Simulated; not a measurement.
# Ca: scans of the energy surface

Aim: for Ca, disturb the structure and relax it again.

The COD cell was measured well above room temperature, so it is larger than a cold one.

Method: DFT PBE, scalar-relativistic, plane waves, PAW.

1 further run of the same task is left out (set aside as unsound or not needed).

### Step 1. The system as given

It takes space group Im-3m (No. 229, cubic). The conventional cell has a = 4.381 Å, b = 4.381 Å, c = 4.381 Å, α = 90.00°, β = 90.00°, γ = 90.00°. Around Ca (site symmetry m-3m) lie 8 Ca at 3.79 Å.

Structure file:

```cif
data_structure
_symmetry_space_group_name_H-M 'Im-3m'
_symmetry_Int_Tables_number 229
_cell_length_a 4.3810
_cell_length_b 4.3810
_cell_length_c 4.3810
_cell_angle_alpha 90.000
_cell_angle_beta 90.000
_cell_angle_gamma 90.000
_cell_volume 84.08
loop_
_atom_site_label
_atom_site_type_symbol
_atom_site_symmetry_multiplicity
_atom_site_Wyckoff_symbol
_atom_site_fract_x
_atom_site_fract_y
_atom_site_fract_z
_atom_site_occupancy
Ca1 Ca 2 a 0.00000 0.00000 0.00000 1
```

It is the result of an earlier relaxation at this level (volume 42.04 Å³/atom; gap on the mesh: none (metal)).

### Step 2. The reference: the undisturbed cell on the scan's mesh

input.yaml

```yaml
crystal:
  lattice:
    - [-2.1904913148, 2.1904913148, 2.1904913148]
    - [2.1904913148, -2.1904913148, 2.1904913148]
    - [2.1904913148, 2.1904913148, -2.1904913148]
  atoms:
    - { symbol: Ca, position: [0.0, 0.0, 0.0] }
basis:
  ecutwfc: 420
kpoints:
  mp_grid: { grid: [12, 12, 12] }
hamiltonian:
  xc: pbe
scf:
  occupations: { method: gaussian, width: 0.15 }
output:
  forces: true
  stress: true
  eigenvalues: true
  write_density: true
  write_potential: true
  elf: true
  volumetric_format: npy
```

Command:

```bash
$ dft run input.yaml --threads 2 --pin off --max-ram 5120MiB --backend cpu --events-out ev --progress --plain --runs-dir out
```

The program printed, cut to the lines that bear on the results:

```text
Warning: RAYON_NUM_THREADS=2 ignored (pool sized by the plan → 2); use --threads N
[...]
Pseudopotentials: kind: paw
Pseudopotential: Ca, paw, valence charge 10, recommended cutoff 420 eV (normal), Ca.paw
Functional definition: PBE
[...]
Crystal: 1 atoms, lattice volume = 42.042 Å³
Basis set: ecut = 420 eV, 791 PW (Γ), exchange–correlation on 54×54×54 points (8 copies of the dense FFT grid, shifted against one another)
Bands: 9, of which v1, the nominal top of the filled ones, is band 5 counted from 1 (4 counted from 0)
Symmetry: 48 space group operations
Space group: Im-3m (ITA 229), of the structure as read, at distance tolerance 3.5e-5 Å
k-points: 72 of 1728
[...]
SCF iter   6: F=-1816.851994 eV  HF=-1816.851994 eV  |F-HF|=2.18e-10  |Δ(HF+E_count)|=   3.77e-9  Δρ=7.38e-7  dr2=1.40e-10  ethr=1.62e-10  ⟨swp⟩=4.7  Hψ=3157  notcnv=0
[...]
SCF converged after 6 iterations
Free energy (F): -1816.851994 eV
[...]
E sigma→0 (E₀):  -1816.842305 eV
Entropy (-TS):   -0.019380 eV (-19.380 meV/atom)
Fermi energy:    5.026715 eV
[...]
--- Forces (eV/Å), atoms counted from 1 ---
  atom   1  Ca     0.00000000    -0.00000000     0.00000000
[...]
--- Stress (GPa, compression-positive) ---
        0.038216      -0.000000      -0.000000
       -0.000000       0.038216       0.000000
       -0.000000       0.000000       0.038216
  P = ⅓ Tr σ = 0.0382 GPa (0.382 kbar)
--- Band table (eV; the first three rows and the last of 72) ---
  k-point 0: bands = ["-37.0419", "-17.9563", "-17.9563", "-17.9563", "0.9464", "7.3178", "7.3178", "7.3178", "8.3740"]
[...]
```

It took 0.92 s on 2 threads of Arm Neoverse V2, shared host; peak memory 0.29 GiB.

Axes a, b and c in the maps are those of this run's conventional cell (a, b, c = 4.381, 4.381, 4.381 Å).

Density in a lattice plane of the grid's cell (edges 4.38 and 4.38 Å, at 0.000 of the third edge), which holds Ca.

Ten even steps from ' ' (0.05 e/Å³) to '@' (6.94 e/Å³):
```
@@%%**==..                              ..==**%%
**++==::..                              ..::==++
--::::..                                  ..::::
..                                              
                                                
                                                
                                                
                                                
                                                
                                                
                                                
                                                
                                                
                                                
                                                
..                                              
--::::..                                  ..::::
**++==::..                              ..::==++
@@%%**==..                              ..==**%%
@@@@##==::                              ::==##@@
```
Columns run along the first of these edges and rows up along the second, over one cell in 24 and 20 even steps from the bottom left corner. Atoms in the plane (fractional): Ca at (0.00, 0.00).

ELF in the same plane.

Ten even steps from '0' (0.07) to '9' (0.86):
```
999995100146664100158999
999973000246664200037999
999741001356665310014799
765310002456665420001356
221000023566666532000012
000001245666666654210000
001123456666666665432110
333455666666666666655433
555666666666666666666655
666666666666666666666666
555666666666666666666655
333455666666666666655433
001123456666666665432110
000001245666666654210000
221000023566666532000012
765310002456665420001356
999741001356665310014799
999973000246664200037999
999985100146664100159999
889996200145654100269998
```
Columns run along the first of these edges and rows up along the second, over one cell in 24 and 20 even steps from the bottom left corner. Atoms in the plane (fractional): Ca at (0.00, 0.00).

Both are smooth fields of the valence electrons: close to the nuclei they are not physical.

The highest ELF values outside the cores: 0.62 between the atoms, 2.4 Å from Ca.

Reference values: F = -1816.8520 eV; pressure 0.04 GPa; largest force 0.000 eV/Å; gap on the mesh none (metal).

### Step 3. Changed: xc_grid 1

input.yaml: that of step 2 with these lines changed.

```diff
@@ -9,2 +9,3 @@
   ecutwfc: 420
+  xc_grid: 1
 kpoints:
@@ -17,7 +18,3 @@
   forces: true
+  eigenvalues: true
   stress: true
-  eigenvalues: true
-  write_density: true
-  write_potential: true
-  elf: true
-  volumetric_format: npy
```

Command:

```bash
$ dft run input.yaml --threads 2 --pin off --max-ram 5120MiB --backend cpu --events-out ev --progress --plain --runs-dir out
```

The program printed, cut to the lines that bear on the results:

```text
Warning: RAYON_NUM_THREADS=2 ignored (pool sized by the plan → 2); use --threads N
[...]
[... 3 set-up lines as earlier in the session ...]
[...]
Crystal: 1 atoms, lattice volume = 42.042 Å³
Basis set: ecut = 420 eV, 791 PW (Γ)
Bands: 9, of which v1, the nominal top of the filled ones, is band 5 counted from 1 (4 counted from 0)
[... 1 set-up line as earlier in the session ...]
[...]
Fermi energy:    5.026722 eV
[...]
--- Forces (eV/Å), atoms counted from 1 ---
  atom   1  Ca     0.00000000    -0.00000000     0.00000000
[...]
--- Stress (GPa, compression-positive) ---
        0.038179      -0.000000       0.000000
       -0.000000       0.038179       0.000000
        0.000000      -0.000000       0.038179
  P = ⅓ Tr σ = 0.0382 GPa (0.382 kbar)
--- Band table (eV; the first three rows and the last of 72) ---
  k-point 0: bands = ["-37.0419", "-17.9563", "-17.9563", "-17.9563", "0.9464", "7.3178", "7.3178", "7.3178", "8.3740"]
[...]
```

Wall time 0.66 s (2 threads of Arm Neoverse V2, shared host); peak memory 0.28 GiB.

| run | ending | energy change | pressure (GPa) | gap (eV) | force (eV/Å) | cycles | time |
| --- | --- | --- | --- | --- | --- | --- | --- |
| step 2 | converged | 0 | 0.0 | 0.00 | 0.00 | 6 | 0.92 s |
| variant | converged | 0.0 meV/atom | 0.0 | 0.00 | 0.00 | 6 | 0.66 s |

Changing the numerical grids hardly moves the energy: 0.0 meV/atom.

### Step 4. The disturbance

Cell sheared at random, sigma 0.01. Displacements in the unstrained cell, with the mean shift removed:

```csv
atom,ux (Å),uy (Å),uz (Å)
Ca1,0.000,0.000,0.000
```

Strain (xx, yy, zz, yz, xz, xy; engineering shear): (0.0207, -0.0100, -0.0107, 0.0116, 0.0079, -0.0043).

### Step 5. The disturbed cell, one point

input.yaml

```yaml
crystal:
  lattice:
    - [-2.2319204615, 2.1859343213, 2.1710866717]
    - [2.2492143496, -2.1605811494, 2.1630273879]
    - [2.2225122352, 2.1511729231, -2.1457334998]
  atoms:
    - { symbol: Ca, position: [0.0, 0.0, 0.0] }
basis:
  ecutwfc: 420
kpoints:
  mp_grid: { grid: [12, 12, 12] }
hamiltonian:
  xc: pbe
scf:
  occupations: { method: gaussian, width: 0.15 }
output:
  forces: true
  stress: true
  eigenvalues: true
```

Command:

```bash
$ dft run input.yaml --threads 2 --pin off --max-ram 5120MiB --backend cpu --events-out ev --progress --plain --runs-dir out
```

The program printed, cut to the lines that bear on the results:

```text
Warning: RAYON_NUM_THREADS=2 ignored (pool sized by the plan → 2); use --threads N
[...]
[... 3 set-up lines as earlier in the session ...]
[...]
Crystal: 1 atoms, lattice volume = 42.026 Å³
Basis set: ecut = 420 eV, 821 PW (Γ), exchange–correlation on 54×54×54 points (8 copies of the dense FFT grid, shifted against one another)
[...]
Fermi energy:    5.027650 eV
[...]
--- Forces (eV/Å), atoms counted from 1 ---
  atom   1  Ca     0.00000000     0.00000000     0.00000000
[...]
--- Stress (GPa, compression-positive) ---
        0.086307       0.059134      -0.101719
        0.059134       0.022529      -0.141053
       -0.101719      -0.141053       0.021455
  P = ⅓ Tr σ = 0.0434 GPa (0.434 kbar)
--- Band table (eV; the first three rows and the last of 868) ---
  k-point 0: bands = ["-37.0393", "-17.9555", "-17.9550", "-17.9503", "0.9483", "7.2386", "7.3119", "7.4164", "8.2878"]
[...]
```

It took 6.2 s on 2 threads of Arm Neoverse V2, shared host; peak memory 0.57 GiB.

### Step 6. Changed: scf.algorithm direct_min

input.yaml: that of step 5 with these lines changed.

```diff
@@ -15,5 +15,6 @@
   occupations: { method: gaussian, width: 0.15 }
+  algorithm: direct_min
 output:
   forces: true
+  eigenvalues: true
   stress: true
-  eigenvalues: true
```

Command:

```bash
$ dft run input.yaml --threads 2 --pin off --max-ram 5120MiB --backend cpu --events-out ev --progress --plain --runs-dir out
```

The program printed, cut to the lines that bear on the results:

```text
Warning: RAYON_NUM_THREADS=2 ignored (pool sized by the plan → 2); use --threads N
[...]
[... 3 set-up lines as earlier in the session ...]
[...]
Crystal: 1 atoms, lattice volume = 42.026 Å³
Basis set: ecut = 420 eV, 821 PW (Γ), exchange–correlation on 54×54×54 points (8 copies of the dense FFT grid, shifted against one another)
[...]
Fermi energy:    5.027676 eV
[...]
--- Forces (eV/Å), atoms counted from 1 ---
  atom   1  Ca     0.00000000     0.00000000     0.00000000
[...]
--- Stress (GPa, compression-positive) ---
        0.086383       0.059128      -0.101713
        0.059128       0.022585      -0.141038
       -0.101713      -0.141038       0.021514
  P = ⅓ Tr σ = 0.0435 GPa (0.435 kbar)
--- Band table (eV; the first three rows and the last of 868) ---
  k-point 0: bands = ["-37.0391", "-17.9553", "-17.9548", "-17.9501", "0.9483", "7.2386", "7.3120", "7.4165", "8.2879"]
[...]
```

Wall time 14 s (2 threads of Arm Neoverse V2, shared host); peak memory 0.85 GiB.

| run | ending | energy change | pressure (GPa) | gap (eV) | force (eV/Å) | cycles | time |
| --- | --- | --- | --- | --- | --- | --- | --- |
| step 5 | converged | 0 | 0.0 | 0.00 | 0.00 | 6 | 6.2 s |
| variant | converged | 0.0 meV/atom | 0.0 | 0.00 | 0.00 | 4 | 14 s |

The changed solver doesn't alter the result here (within 0.5 meV/atom). Cost: 4 SCF cycles against 6, 14 s against 6.2 s.

[end of part 1 of 3]
